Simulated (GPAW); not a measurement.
Crystal: As2S.

```
As S
1.0
    -3.50648    3.50648    2.48592
     3.50648   -3.50648    2.48592
     3.50648    3.50648   -2.48592
As S
4 2
Cartesian
  -1.7532 3.5065 1.8644
  1.7532 3.5065 1.8644
  0.0000 1.7532 0.6215
  0.0000 5.2597 0.6215
  3.5065 0.0000 1.2430
  0.0000 0.0000 2.4859
```

The cell comes from a database or a generator and needn't be the stable form of this composition.

```yaml
Program: GPAW 26.7.0
Task: relaxation of cell and atoms
Functional: PBEsol
Dispersion: D4
Potentials_or_basis: PAW data sets generated in the run's folder for this functional
Cutoff: 600 eV
Basis: pw
k_mesh: 5 × 5 × 5
Occupations: fermi-dirac, width 0.05 eV
Spin: no spin polarisation
```

At the start: pressure -4.9 GPa; volume 20.38 Å³/atom.

Where does the relaxation end?

Over 8 steps the energy falls by 20.2 meV/atom and the volume is 19.15 Å³/atom (-6.0 %); space group I4_1/amd (No. 141, to 0.05 Å).

Step by step:
| step | energy change (eV) | largest force (eV/Å) | pressure (GPa) | volume (Å³) |
| --- | --- | --- | --- | --- |
| 1 | 0.0000 | 0.0000 | -4.93 | 122.26 |
| 2 | -0.0161 | 0.0000 | -4.61 | 121.72 |
| 3 | -0.1156 | 0.0001 | 0.42 | 114.51 |
| 4 | -0.1166 | 0.0001 | 0.01 | 115.01 |
| 5 | -0.1169 | 0.0001 | -0.05 | 115.08 |
| 6 | -0.1199 | 0.0001 | -0.36 | 115.36 |
| 7 | -0.1211 | 0.0002 | -0.29 | 115.19 |
| 8 | -0.1214 | 0.0002 | -0.08 | 114.89 |

Final structure:
```
As S
1.0
    -3.41422    3.41422    2.46402
     3.41422   -3.41422    2.46402
     3.41421    3.41421   -2.46401
As S
4 2
Direct
  0.87500 0.12500 0.25000
  0.87500 0.62500 0.75000
  0.37500 0.12500 0.25000
  0.87500 0.12500 0.75000
  0.25000 0.75000 0.50000
  0.50000 0.50000 0.00000
```

Caveat: the real-space grid changes only in steps as the cell moves; pairwise dispersion overbinds metals, which lowers pressure and volume.

Time and hardware: the PBEsol+D4 cell relaxation behind this (6 atoms in its input) needed 8.5 min of wall time on one thread of Arm Neoverse V1. The host was shared with other jobs.
